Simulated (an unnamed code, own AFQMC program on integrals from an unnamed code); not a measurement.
# AlGeH₂ (doublet): AFQMC on the coupled-cluster ladder at scale of all distances = 1.722, cc-pVDZ

How near does AFQMC come to the top of the ladder for AlGeH₂ (doublet)?

Computed with the unnamed code, Gaussian basis, and an in-house AFQMC program on its integrals; all values are calculated. Level: cc-pVDZ, frozen cores.

To be run: PBE (unrestricted); r2SCAN (unrestricted); PBE0 (unrestricted); B3LYP (unrestricted); wB97M-V (unrestricted); B2PLYP (unrestricted); CCSD(T) on UHF; Phaseless AFQMC, CISD trial on UHF.

4 further runs of the same task are left out: 4 that didn't finish.

## 1. The system

The geometry derives from a PBE0/def2-TZVP stationary point (not a proven minimum). All distances are scaled together. No spin-orbit coupling is included. The filled d shell of Ge may be among the frozen orbitals whatever the setting's name suggests; the logs give the count.

4 atoms, charge 0, spin multiplicity 2.

Atoms are counted from 1 here; the program's logs count them from 0.

No contacts short enough for the rule that draws bonds.

## 2. PBE (unrestricted)

in.yaml reads:

```yaml
crystal:
  periodic: [false, false, false]
  atoms:
    - {symbol: Ge, position_ang: [0.000000, 0.005713, 1.158956]}
    - {symbol: Al, position_ang: [0.000000, -0.126560, -2.887708]}
    - {symbol: H, position_ang: [0.000000, 2.332609, -0.694899]}
    - {symbol: H, position_ang: [0.000000, 0.643527, -5.527460]}
basis:
  gaussian: {orbitals: cc-pVDZ}
magnetization: {spin_polarized: true, initial_magnetization: 1}
hamiltonian: {xc: {name: PBE}}
output: {orbitals: {seedname: orbitals}}
```

Started as:

```bash
$ dft run in.yaml --threads 1 --pin off --events-out ev --progress --plain --max-ram 1382MiB
```

The program printed:

```text
Functional definition: PBE
  name "PBE"
  cite "Perdew, Burke & Ernzerhof, Phys. Rev. Lett. 77, 3865 (1996) doi:10.1103/PhysRevLett.77.3865"
  parent pbe
  parameter kappa = 0.804
  parameter beta = 0.06672455060314922
  exchange = pbe_x(kappa = kappa, mu = beta*pi^2/3)
  correlation = pbe_c(beta = beta)
596 factors; integrals over basis functions are off by at most 7.5e-4 eV
mean field evaluation 1: about -63121.4061 eV, gradient 1.8e1 eV
mean field evaluation 2: about -63069.3432 eV, gradient 4.7e1 eV
mean field evaluation 4: about -63121.9108 eV, gradient 1.8e1 eV
mean field evaluation 8: about -63126.3610 eV, gradient 6.1e0 eV
mean field evaluation 16: about -63127.2231 eV, gradient 3.9e-2 eV
mean field evaluation 32: about -63127.2232 eV, gradient 1.9e-5 eV
mean field evaluation 64: about -63121.4061 eV, gradient 1.8e1 eV
mean field evaluation 96: about -63125.4604 eV, gradient 6.2e0 eV
mean field evaluation 128: about -63127.2232 eV, gradient 4.0e-3 eV
mean field evaluation 160: about -63124.4058 eV, gradient 7.1e0 eV
mean field evaluation 192: about -63127.0969 eV, gradient 6.1e-1 eV
mean field evaluation 224: about -63125.9272 eV, gradient 1.8e0 eV
mean field -63127.22316717 eV, -2319.8826622249 hartree, gradient 1.9e-6 eV, S^2 1.311852; 10 other end points of the search recorded, 0 dependent functions left out
reference -63127.22320810 eV, -2319.8826637289 hartree; 24, 23 occupied and 31, 32 virtual orbitals, 596 factors
Total energy: -63127.22320810 eV, -2319.8826637289 hartree
```

Run time: 16 s. Hardware: 1 thread of Intel Xeon Platinum 8259CL at 2.50GHz (Skylake/Cascade Lake), shared host.

From the report: ⟨S²⟩ of the determinant 1.312 (pure doublet: 0.75). The determinant is far from a pure spin state, so its energy mixes those of several spin states (harmless only where they are near-degenerate, as at dissociation).

## 3. r2SCAN (unrestricted)

Changes to in.yaml since step 2:

```diff
@@ -10,3 +10,2 @@
 magnetization: {spin_polarized: true, initial_magnetization: 1}
-hamiltonian: {xc: {name: PBE}}
-output: {orbitals: {seedname: orbitals}}
+hamiltonian: {xc: {name: r2SCAN}}
```

The command is unchanged.

The program printed:

```text
Functional definition: r2SCAN
  name "r2SCAN"
  cite "Furness, Kaplan, Ning, Perdew & Sun, J. Phys. Chem. Lett. 11, 8208 (2020) doi:10.1021/acs.jpclett.0c02405"
  cite "Furness, Kaplan, Ning, Perdew & Sun, J. Phys. Chem. Lett. 11, 9248 (2020) doi:10.1021/acs.jpclett.0c03077"
  parent r2scan
  parameter k0 = 0.174
  parameter k1 = 0.065
  parameter a1 = 4.9479
  exchange = r2scan_x(k0 = k0, k1 = k1, a1 = a1)
  correlation = r2scan_c
596 factors; integrals over basis functions are off by at most 7.5e-4 eV
mean field evaluation 1: about -63132.7158 eV, gradient 1.6e1 eV
mean field evaluation 2: about -63083.1296 eV, gradient 4.5e1 eV
mean field evaluation 4: about -63135.5140 eV, gradient 1.1e1 eV
mean field evaluation 8: about -63137.3557 eV, gradient 5.4e0 eV
mean field evaluation 16: about -63138.1121 eV, gradient 4.3e-2 eV
mean field evaluation 32: about -63138.1122 eV, gradient 5.7e-6 eV
mean field evaluation 64: about -63118.7120 eV, gradient 2.5e1 eV
mean field evaluation 96: about -63137.9607 eV, gradient 1.6e-5 eV
mean field evaluation 128: about -63137.8943 eV, gradient 2.3e-3 eV
mean field evaluation 160: about -63137.9839 eV, gradient 2.2e-1 eV
mean field evaluation 192: about -63133.6333 eV, gradient 1.1e1 eV
mean field evaluation 224: about -63136.6359 eV, gradient 4.1e0 eV
mean field -63138.11216813 eV, -2320.2828256292 hartree, gradient 5.7e-6 eV, S^2 1.742842; 15 other end points of the search recorded, 0 dependent functions left out
reference -63138.11218320 eV, -2320.2828261831 hartree; 24, 23 occupied and 31, 32 virtual orbitals, 596 factors
Total energy: -63138.11218320 eV, -2320.2828261831 hartree
```

Wall time 38 s (1 thread of Intel Xeon Platinum 8259CL at 2.50GHz (Skylake/Cascade Lake), shared host).

From the report: ⟨S²⟩ of the determinant 1.743 (pure doublet: 0.75). The determinant is far from a pure spin state, so its energy mixes those of several spin states (harmless only where they are near-degenerate, as at dissociation).

## 4. PBE0 (unrestricted)

Changes to in.yaml since step 3:

```diff
@@ -10,2 +10,3 @@
 magnetization: {spin_polarized: true, initial_magnetization: 1}
-hamiltonian: {xc: {name: r2SCAN}}
+hamiltonian: {xc: {name: PBE0}}
+output: {orbitals: {seedname: orbitals}}
```

Launched as before.

The program printed:

```text
Functional definition: PBE0
  name "PBE0"
  cite "Adamo & Barone, J. Chem. Phys. 110, 6158 (1999) doi:10.1063/1.478522"
  cite "Perdew, Burke & Ernzerhof, Phys. Rev. Lett. 77, 3865 (1996) doi:10.1103/PhysRevLett.77.3865"
  parent pbe
  parameter a = 0.25
  parameter kappa = 0.804
  parameter beta = 0.06672455060314922
  exchange = (1 - a)*pbe_x(kappa = kappa, mu = beta*pi^2/3) + a*exact_x
  correlation = pbe_c(beta = beta)
596 factors; integrals over basis functions are off by at most 7.5e-4 eV
mean field evaluation 1: about -63124.2473 eV, gradient 1.5e1 eV
mean field evaluation 2: about -63081.1466 eV, gradient 4.3e1 eV
mean field evaluation 4: about -63128.1739 eV, gradient 3.2e0 eV
mean field evaluation 8: about -63128.3989 eV, gradient 6.8e-1 eV
mean field evaluation 16: about -63128.6726 eV, gradient 5.2e-2 eV
mean field evaluation 32: about -63128.7821 eV, gradient 1.0e-3 eV
mean field evaluation 64: about -63128.6727 eV, gradient 8.5e-4 eV
mean field evaluation 96: about -63128.6100 eV, gradient 3.4e-1 eV
mean field evaluation 128: about -63128.7776 eV, gradient 3.3e-1 eV
mean field evaluation 160: about -63128.8928 eV, gradient 7.8e-6 eV
mean field evaluation 192: about -63128.7919 eV, gradient 8.1e-1 eV
mean field evaluation 224: about -63128.3877 eV, gradient 2.1e0 eV
mean field -63128.89283446 eV, -2319.9440213660 hartree, gradient 2.9e-6 eV, S^2 1.662349; 22 other end points of the search recorded, 0 dependent functions left out
reference -63128.89286589 eV, -2319.9440225208 hartree; 24, 23 occupied and 31, 32 virtual orbitals, 596 factors
Total energy: -63128.89286589 eV, -2319.9440225208 hartree
```

Wall time 29 s (1 thread of Intel Xeon Platinum 8259CL at 2.50GHz (Skylake/Cascade Lake), shared host).

From the report: ⟨S²⟩ of the determinant 1.662 (pure doublet: 0.75). The determinant is far from a pure spin state, so its energy mixes those of several spin states (harmless only where they are near-degenerate, as at dissociation).

## 5. B3LYP (unrestricted)

Changes to in.yaml since step 4:

```diff
@@ -10,3 +10,2 @@
 magnetization: {spin_polarized: true, initial_magnetization: 1}
-hamiltonian: {xc: {name: PBE0}}
-output: {orbitals: {seedname: orbitals}}
+hamiltonian: {xc: {name: B3LYP}}
```

Same command.

The program printed:

```text
Functional definition: B3LYP
  name "B3LYP"
  cite "Stephens, Devlin, Chabalowski & Frisch, J. Phys. Chem. 98, 11623 (1994) doi:10.1021/j100096a001"
  cite "Becke, Phys. Rev. A 38, 3098 (1988) doi:10.1103/PhysRevA.38.3098"
  cite "Lee, Yang & Parr, Phys. Rev. B 37, 785 (1988) doi:10.1103/PhysRevB.37.785"
  cite "Vosko, Wilk & Nusair, Can. J. Phys. 58, 1200 (1980) doi:10.1139/p80-159"
  parameter a0 = 0.2
  parameter ax = 0.72
  parameter ac = 0.81
  exchange = (1 - a0 - ax)*slater_x + ax*b88_x + a0*exact_x
  correlation = (1 - ac)*vwn_rpa_c + ac*lyp_c
596 factors; integrals over basis functions are off by at most 7.5e-4 eV
mean field evaluation 1: about -63136.4479 eV, gradient 1.6e1 eV
mean field evaluation 2: about -63090.4573 eV, gradient 4.4e1 eV
mean field evaluation 4: about -63140.7897 eV, gradient 3.6e0 eV
mean field evaluation 8: about -63141.0533 eV, gradient 6.6e-1 eV
mean field evaluation 16: about -63141.2335 eV, gradient 1.3e-1 eV
mean field evaluation 32: about -63141.3691 eV, gradient 6.7e-4 eV
mean field evaluation 64: about -63141.2349 eV, gradient 5.5e-4 eV
mean field evaluation 96: about -63141.2322 eV, gradient 3.2e0 eV
mean field evaluation 128: about -63128.3536 eV, gradient 2.1e1 eV
mean field evaluation 160: about -63141.3691 eV, gradient 1.4e-5 eV
mean field evaluation 192: about -63141.2547 eV, gradient 2.8e-1 eV
mean field evaluation 224: about -63140.7099 eV, gradient 2.4e0 eV
mean field evaluation 256: about -63140.8969 eV, gradient 2.7e0 eV
mean field -63141.45389534 eV, -2320.4056318391 hartree, gradient 3.2e-6 eV, S^2 1.477983; 16 other end points of the search recorded, 0 dependent functions left out
reference -63141.45415276 eV, -2320.4056412993 hartree; 24, 23 occupied and 31, 32 virtual orbitals, 596 factors
Total energy: -63141.45415276 eV, -2320.4056412993 hartree
```

Run time: 31 s. Hardware: 1 thread of Intel Xeon Platinum 8259CL at 2.50GHz (Skylake/Cascade Lake), shared host.

From the report: ⟨S²⟩ of the determinant 1.478 (pure doublet: 0.75). The determinant is far from a pure spin state, so its energy mixes those of several spin states (harmless only where they are near-degenerate, as at dissociation).

## 6. wB97M-V (unrestricted)

Changes to in.yaml since step 5:

```diff
@@ -10,2 +10,3 @@
 magnetization: {spin_polarized: true, initial_magnetization: 1}
-hamiltonian: {xc: {name: B3LYP}}
+hamiltonian: {xc: {name: wB97M-V}}
+output: {orbitals: {seedname: orbitals}}
```

Launched as before.

The program printed:

```text
Functional definition: wB97M-V
  name "wB97M-V"
  cite "Mardirossian & Head-Gordon, J. Chem. Phys. 144, 214110 (2016) doi:10.1063/1.4952647"
  cite "Becke, J. Chem. Phys. 107, 8554 (1997) doi:10.1063/1.475007"
  cite "Vydrov & Van Voorhis, J. Chem. Phys. 133, 244103 (2010) doi:10.1063/1.3521275"
  # Of w^i u^j: cxij and so on, Table III.
  parameter omega = 0.3/bohr
  parameter cx = 0.15
  parameter cx01 = 1.007
  parameter cx10 = 0.259
  parameter css00 = 0.443
  parameter css04 = -1.437
  parameter css10 = -4.535
  parameter css20 = -3.390
  parameter css43 = 4.278
  parameter cos00 = 1.000
  parameter cos10 = 1.358
  parameter cos20 = 2.924
  parameter cos21 = -8.812
  parameter cos60 = -1.390
  parameter cos61 = 9.142
  parameter b = 6.0
  parameter c = 0.01
  gx(w, u) = 1 - cx + cx01*u + cx10*w
  gss(w, u) = css00 + css04*u^4 + css10*w + css20*w^2 + css43*w^4*u^3
  gos(w, u) = cos00 + cos10*w + (cos20 + cos21*u)*w^2 + (cos60 + cos61*u)*w^6
  exchange = spin_sum(e_x_unif_sr(omega)*gx(b97_w, b97_u_x)) + cx*exact_x_sr(omega) + exact_x_lr(omega)
  correlation = spin_sum(e_c_pw_mod_same_spin*gss(b97_w, b97_u_same))
      + integral(e_c_pw_mod_opposite_spin*gos(b97_w_opposite, b97_u_opposite)) + vv10(b, c)
596 factors; integrals over basis functions are off by at most 7.5e-4 eV
188 factors; integrals over basis functions are off by at most 2.1e-5 eV
mean field evaluation 1: about -63131.5267 eV, gradient 1.4e1 eV
mean field evaluation 2: about -63107.1914 eV, gradient 3.3e1 eV
mean field evaluation 4: about -63134.7058 eV, gradient 2.7e0 eV
mean field evaluation 8: about -63134.9107 eV, gradient 4.5e-1 eV
mean field evaluation 16: about -63135.2127 eV, gradient 7.9e-4 eV
mean field evaluation 32: about -63135.2802 eV, gradient 6.7e-4 eV
mean field evaluation 64: about -63135.2802 eV, gradient 7.2e-3 eV
mean field evaluation 96: about -63135.0755 eV, gradient 2.1e-5 eV
mean field evaluation 128: about -63135.2050 eV, gradient 1.6e0 eV
mean field -63135.28024333 eV, -2320.1787543123 hartree, gradient 5.8e-6 eV, S^2 1.377390; 12 other end points of the search recorded, 0 dependent functions left out
reference -63135.28028720 eV, -2320.1787559246 hartree; 24, 23 occupied and 31, 32 virtual orbitals, 596 factors
Total energy: -63135.28028720 eV, -2320.1787559246 hartree
```

Wall time 73 s (1 thread of Intel Xeon Platinum 8259CL at 2.50GHz (Skylake/Cascade Lake), shared host); peak memory 0.29 GiB.

From the report: ⟨S²⟩ of the determinant 1.377 (pure doublet: 0.75). The determinant is far from a pure spin state, so its energy mixes those of several spin states (harmless only where they are near-degenerate, as at dissociation).

## 7. B2PLYP (unrestricted)

Changes to in.yaml since step 6:

```diff
@@ -10,3 +10,3 @@
 magnetization: {spin_polarized: true, initial_magnetization: 1}
-hamiltonian: {xc: {name: wB97M-V}}
-output: {orbitals: {seedname: orbitals}}
+hamiltonian: {xc: {name: B2PLYP}}
+correlation: {electrons: outside_noble_gas}
```

Same command.

The program printed:

```text
Functional definition: B2PLYP
  name "B2PLYP"
  cite "Grimme, J. Chem. Phys. 124, 034108 (2006) doi:10.1063/1.2148954"
  cite "Becke, Phys. Rev. A 38, 3098 (1988) doi:10.1103/PhysRevA.38.3098"
  cite "Lee, Yang & Parr, Phys. Rev. B 37, 785 (1988) doi:10.1103/PhysRevB.37.785"
  parameter a = 0.53
  parameter c = 0.27
  exchange = (1 - a)*b88_x + a*exact_x
  correlation = (1 - c)*lyp_c + c*(mp2_os + mp2_ss)
596 factors; integrals over basis functions are off by at most 7.5e-4 eV
mean field evaluation 1: about -63119.2949 eV, gradient 1.3e1 eV
mean field evaluation 2: about -63119.2973 eV, gradient 1.3e1 eV
mean field evaluation 4: about -63122.3202 eV, gradient 4.5e0 eV
mean field evaluation 8: about -63122.7564 eV, gradient 6.5e-1 eV
mean field evaluation 16: about -63123.3776 eV, gradient 4.7e-5 eV
mean field evaluation 32: about -63122.3827 eV, gradient 3.2e0 eV
mean field evaluation 64: about -63123.4579 eV, gradient 5.9e-6 eV
mean field evaluation 96: about -63123.3775 eV, gradient 4.2e-2 eV
mean field evaluation 128: about -63123.5232 eV, gradient 8.6e-2 eV
mean field evaluation 160: about -63123.0016 eV, gradient 2.1e-6 eV
mean field evaluation 192: about -63123.2732 eV, gradient 1.9e-6 eV
mean field evaluation 224: about -63123.2876 eV, gradient 6.6e-2 eV
mean field evaluation 256: about -63123.2731 eV, gradient 7.1e-2 eV
mean field evaluation 288: about -63123.4185 eV, gradient 1.5e0 eV
mean field evaluation 320: about -63105.9012 eV, gradient 1.8e1 eV
mean field evaluation 352: about -63123.1596 eV, gradient 3.5e-1 eV
mean field -63123.52359660 eV, -2319.7467055139 hartree, gradient 2.5e-6 eV, S^2 1.922902; 21 other end points of the search recorded, 0 dependent functions left out
19 core orbitals not correlated: weight in the atoms' cores, before any rotation towards them, 1.000 or more for the frozen orbitals, at most 0.000 for the correlated occupied ones
reference -63123.52376056 eV, -2319.7467115394 hartree; 5, 4 occupied and 31, 32 virtual orbitals, 596 factors
second order -3.42587373 eV of doubles, -0.00000000 eV of singles
Total energy: -63124.44874647 eV, -2319.7807041445 hartree
```

Wall time 42 s (1 thread of Intel Xeon Platinum 8259CL at 2.50GHz (Skylake/Cascade Lake), shared host).

From the report: ⟨S²⟩ of the determinant 1.923 (pure doublet: 0.75). The determinant is far from a pure spin state, so its energy mixes those of several spin states (harmless only where they are near-degenerate, as at dissociation).

(Part 1 of 2 ends here.)
